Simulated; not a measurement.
**Nudged elastic band run: Al8BN8F3**

input.yaml

```yaml
crystal:
  lattice:
    - [6.22, 0.0, 0.0]
    - [-3.11, 5.386678, 0.0]
    - [0.0, 0.0, 15.39236]
  atoms:
    - { symbol: Al, position: [0.3333333, 0.1666667, 0.0649673] }
    - { symbol: Al, position: [0.16092074, 0.32477404, 0.21976228] }
    - { symbol: "N", position: [0.33231673, 0.16521167, 0.18782238] }
    - { symbol: "N", position: [0.05621737, 0.08693915, 0.34380961] }
    - { symbol: Al, position: [0.3333333, 0.6666667, 0.0649673] }
    - { symbol: Al, position: [0.16379456, 0.83345742, 0.22114635] }
    - { symbol: "N", position: [0.33081418, 0.66342558, 0.19950435] }
    - { symbol: "N", position: [0.11346975, 0.93986628, 0.34360145] }
    - { symbol: Al, position: [0.8333333, 0.1666667, 0.0649673] }
    - { symbol: Al, position: [0.65756251, 0.32589819, 0.23214785] }
    - { symbol: "N", position: [0.83281557, 0.16835955, 0.1867291] }
    - { symbol: "N", position: [0.62683173, 0.14131384, 0.33999138] }
    - { symbol: Al, position: [0.8333333, 0.6666667, 0.0649673] }
    - { symbol: Al, position: [0.66736747, 0.83850728, 0.23360032] }
    - { symbol: "N", position: [0.82919308, 0.66461832, 0.19478832] }
    - { symbol: "N", position: [0.6611229, 0.96210434, 0.35031292] }
    - { symbol: B, position: [0.62423807, 0.32359613, 0.40752206] }
    - { symbol: F, position: [0.85887021, 0.48653993, 0.43230121] }
    - { symbol: F, position: [0.55455436, 0.46121745, 0.33784698] }
    - { symbol: F, position: [0.44997513, 0.23545871, 0.46887058] }
basis:
  ecutwfc: 420.0
kpoints:
  mp_grid: { grid: [2, 2, 1] }
hamiltonian:
  xc: lda
  pseudopotentials: { kind: paw, paw: { folder: soft_1 } }
scf:
  occupations: { method: fermi_dirac, width: 0.02 }
  lower_state_search: "off"
neb:
  images: 7
  f_tol: 0.05
  initial_path: idpp
  max_iterations: 21
  constraints: [{ sites: [0, 4, 8, 12] }]
  final_atoms:
    - { symbol: Al, position: [0.33333333, 0.16666667, 0.0649673] }
    - { symbol: Al, position: [0.15823026, 0.3099123, 0.23104992] }
    - { symbol: "N", position: [0.33984388, 0.16468634, 0.1853784] }
    - { symbol: "N", position: [0.29095234, 0.53231848, 0.34083269] }
    - { symbol: Al, position: [0.33333333, 0.66666667, 0.0649673] }
    - { symbol: Al, position: [0.16288564, 0.83273463, 0.23374414] }
    - { symbol: "N", position: [0.33318067, 0.6606052, 0.18293478] }
    - { symbol: "N", position: [0.21495361, 0.68068323, 0.33385924] }
    - { symbol: Al, position: [0.83333333, 0.16666667, 0.0649673] }
    - { symbol: Al, position: [0.66563497, 0.34176316, 0.22689452] }
    - { symbol: "N", position: [0.82540262, 0.16625637, 0.19372095] }
    - { symbol: "N", position: [0.60558371, 0.43238844, 0.33866069] }
    - { symbol: Al, position: [0.83333333, 0.66666667, 0.0649673] }
    - { symbol: Al, position: [0.67093977, 0.82665399, 0.22931806] }
    - { symbol: "N", position: [0.83827841, 0.66645132, 0.18405485] }
    - { symbol: "N", position: [0.53830802, 0.61199372, 0.33285292] }
    - { symbol: B, position: [0.64842286, 0.35583836, 0.41959141] }
    - { symbol: F, position: [1.02783916, 1.00215213, 0.30267123] }
    - { symbol: F, position: [0.61626742, 0.43561184, 0.494846] }
    - { symbol: F, position: [0.72603646, 0.19181324, 0.41844291] }
  order_check: false
```

Launched with:

```bash
$ dft run input.yaml --threads 1 --pin off --max-ram 3072MiB --backend cpu --events-out ev --progress --plain --runs-dir out
```

Output, in part (warnings, iteration lines):

```
NEB end point (image 0): max|allowed force component| = 1.740e-2 eV/Å (the criterion of neb.relax_end_points is 1.000e-2)
NEB end point (image 8): max|allowed force component| = 2.409e-2 eV/Å (the criterion of neb.relax_end_points is 1.000e-2)
NEB iter   1: max|band force component| = 6.354e0 eV/Å  barrier→ = 18.5876 eV  barrier← = 18.9745 eV  Δτ_max = 0.2000 Å  (179 SCF iters)
NEB iter   2: max|band force component| = 6.442e0 eV/Å  barrier→ = 16.3897 eV  barrier← = 16.7766 eV  Δτ_max = 0.1107 Å  (98 SCF iters)
NEB iter   3: max|band force component| = 5.656e0 eV/Å  barrier→ = 15.1548 eV  barrier← = 15.5417 eV  Δτ_max = 0.1088 Å  (100 SCF iters)
NEB iter   4: max|band force component| = 8.419e0 eV/Å  barrier→ = 13.9823 eV  barrier← = 14.3692 eV  Δτ_max = 0.0513 Å  (103 SCF iters)
NEB iter   5: max|band force component| = 6.944e0 eV/Å  barrier→ = 13.3541 eV  barrier← = 13.7410 eV  Δτ_max = 0.1046 Å  (91 SCF iters)
NEB iter   6: max|band force component| = 7.775e0 eV/Å  barrier→ = 11.9029 eV  barrier← = 12.2898 eV  Δτ_max = 0.1048 Å  (87 SCF iters)
NEB iter   7: max|band force component| = 8.192e0 eV/Å  barrier→ = 10.2562 eV  barrier← = 10.6431 eV  Δτ_max = 0.1025 Å  (87 SCF iters)
NEB iter   8: max|band force component| = 2.382e0 eV/Å  barrier→ = 8.9918 eV  barrier← = 9.3787 eV  Δτ_max = 0.1045 Å  (94 SCF iters)
NEB iter   9: max|band force component| = 4.288e0 eV/Å  barrier→ = 8.2567 eV  barrier← = 8.6435 eV  Δτ_max = 0.0520 Å  (93 SCF iters)
NEB iter  10: max|band force component| = 1.684e0 eV/Å  barrier→ = 7.8575 eV  barrier← = 8.2444 eV  Δτ_max = 0.1047 Å  (86 SCF iters)
NEB iter  11: max|band force component| = 2.233e0 eV/Å  barrier→ = 7.7326 eV  barrier← = 8.1195 eV  Δτ_max = 0.1041 Å  (94 SCF iters)
NEB iter  12: max|band force component| = 2.953e0 eV/Å  barrier→ = 7.5168 eV  barrier← = 7.9037 eV  Δτ_max = 0.2000 Å  (93 SCF iters)
NEB iter  13: max|band force component| = 4.189e0 eV/Å  barrier→ = 6.8098 eV  barrier← = 7.1966 eV  Δτ_max = 0.2000 Å  (102 SCF iters)
NEB iter  14: max|band force component| = 5.144e0 eV/Å  barrier→ = 6.6219 eV  barrier← = 7.0088 eV  Δτ_max = 0.1020 Å  (105 SCF iters)
NEB iter  15: max|band force component| = 1.776e0 eV/Å  barrier→ = 6.1204 eV  barrier← = 6.5073 eV  Δτ_max = 0.1035 Å  (98 SCF iters)
NEB iter  16: max|band force component| = 1.388e0 eV/Å  barrier→ = 5.8547 eV  barrier← = 6.2415 eV  Δτ_max = 0.1034 Å  (102 SCF iters)
NEB iter  17: max|band force component| = 1.853e0 eV/Å  barrier→ = 5.4310 eV  barrier← = 5.8178 eV  Δτ_max = 0.0505 Å  (100 SCF iters)
NEB iter  18: max|band force component| = 2.249e0 eV/Å  barrier→ = 5.1703 eV  barrier← = 5.5572 eV  Δτ_max = 0.1019 Å  (94 SCF iters)
NEB iter  19: max|band force component| = 2.661e0 eV/Å  barrier→ = 4.6514 eV  barrier← = 5.0383 eV  Δτ_max = 0.1010 Å  (100 SCF iters)
NEB iter  20: max|band force component| = 1.658e0 eV/Å  barrier→ = 4.6037 eV  barrier← = 4.9906 eV  Δτ_max = 0.1020 Å  (98 SCF iters)
NEB iter  21: max|band force component| = 3.300e0 eV/Å  barrier→ = 4.5632 eV  barrier← = 4.9501 eV  Δτ_max = 0.0517 Å  (93 SCF iters)
Error: NEB band did not converge after 21 iterations: max|band force component| = 3.30e0 eV/Å (threshold 5.0e-2); raise `neb.max_iterations` in a new run, which can start from the last band evaluated (`neb.initial_path`, with `crystal.atoms` and `neb.final_atoms` set to its first and last images), …
```

The run ended unconverged. The band didn't meet its force threshold, so its energies are provisional: the largest band force was still 3.30 eV/Å, and over the last iterations the top moved between 4.56 and 4.65 eV. Neighbouring images lie up to 2.1 Å apart, so the band is torn or far too coarse. Limits of this set-up: coarse k mesh, thin slab, slab without dipole correction, no dispersion correction for a molecule that may bind weakly, PAW files made for another functional, a typed lattice constant that wasn't relaxed here.

Final band (atoms are numbered from 1 in the order of the input):

```
image  path coordinate (Å)  energy (eV)  B17–F18 (Å)  Al2–F18 (Å)  N4–N16 (Å)
    0                 0.00         0.00         1.35         4.14        2.18
    1                 1.81         0.13         1.41         3.19        2.16
    2                 3.62         2.35         1.54         3.74        2.68
    3                 5.43         3.96         2.54         3.98        2.35
    4                 7.42         2.35         2.97         4.13        2.97
    5                 9.50         4.56         3.10         4.10        1.36
    6                11.52         4.26         3.01         3.57        1.40
    7                13.50         2.76         3.59         2.91        1.25
    8                15.43        -0.39         3.81         2.00        1.37
```

The run took 28 min on 1 thread of Arm Neoverse V1 (shared host), peak memory 1 GiB.
